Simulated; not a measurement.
Wanted: the native input for a run.

* Task: band structure
* Functional: LDA
* Potentials or basis: built-in PAW
* Cutoff: 420 eV (not typed: the program's choice for these potentials)
* k mesh: 7 × 7 × 7
* Occupations: fermi-dirac, width 0.05 eV
* Spin: no spin polarisation
* Path: [["G", "X", "M", "G", "R", "X"], ["M", "R"]]
* Points for each segment of the path: 14

LaTiO3:

```
La Ti O
1.0
     3.92000    0.00000    0.00000
     0.00000    3.92000    0.00000
     0.00000    0.00000    3.92000
La Ti O
1 1 3
Direct
  0.00000 0.00000 0.00000
  0.50000 0.50000 0.50000
  0.50000 0.00000 0.50000
  0.00000 0.50000 0.50000
  0.50000 0.50000 0.00000
```

Measurements of this composition are mostly on another form, of space group No. 62.

The input as run:

input.yaml

```yaml
crystal:
  lattice:
    - [3.92, 0.0, 0.0]
    - [0.0, 3.92, 0.0]
    - [0.0, 0.0, 3.92]
  atoms:
    - { symbol: La, position: [0.0, 0.0, 0.0] }
    - { symbol: Ti, position: [0.5, 0.5, 0.5] }
    - { symbol: O, position: [0.5, 0.0, 0.5] }
    - { symbol: O, position: [0.0, 0.5, 0.5] }
    - { symbol: O, position: [0.5, 0.5, 0.0] }
hamiltonian:
  xc: lda
  pseudopotentials: { kind: paw }
kpoints:
  mp_grid: { grid: [7, 7, 7] }
  band_path:
    path:
      - [[0.0, 0.0, 0.0], [0.0, 0.5, 0.0], [0.5, 0.5, 0.0], [0.0, 0.0, 0.0], [0.5, 0.5, 0.5], [0.0, 0.5, 0.0]]
      - [[0.5, 0.5, 0.0], [0.5, 0.5, 0.5]]
    npoints: 14
scf:
  occupations: { method: fermi_dirac, width: 0.05 }
  n_extra_bands: 12
output:
  forces: true
  stress: true
  eigenvalues: true
  fatbands: true
```

Potentials or basis: built-in PAW.

Launch:

```bash
$ dft run input.yaml --threads 2 --pin off --max-ram 5632MiB --backend cpu --events-out ev --progress --plain --runs-dir out
```

It gave:

- Pressure: -7.4 GPa
- Band gap on the k mesh: none (metal or under the smearing width)

Caveat: the pressure holds a Pulay correction of +0.8 GPa for the finite cutoff; spin-orbit coupling is left out, which moves the levels of the heavy elements; an odd number of electrons without spin polarisation forces a metal; a magnetic or distorted state may lie lower; semilocal functionals often make such compounds metallic where correlation or magnetic order opens a gap, which also shifts bond lengths; the PAW data sets come from PBE, with cores solved anew for the run's functional, which leaves a small shift of forces and pressure.

Wall time 7.8 s on 2 threads of Arm Neoverse N1, on a shared host, peak memory 0.36 GiB.
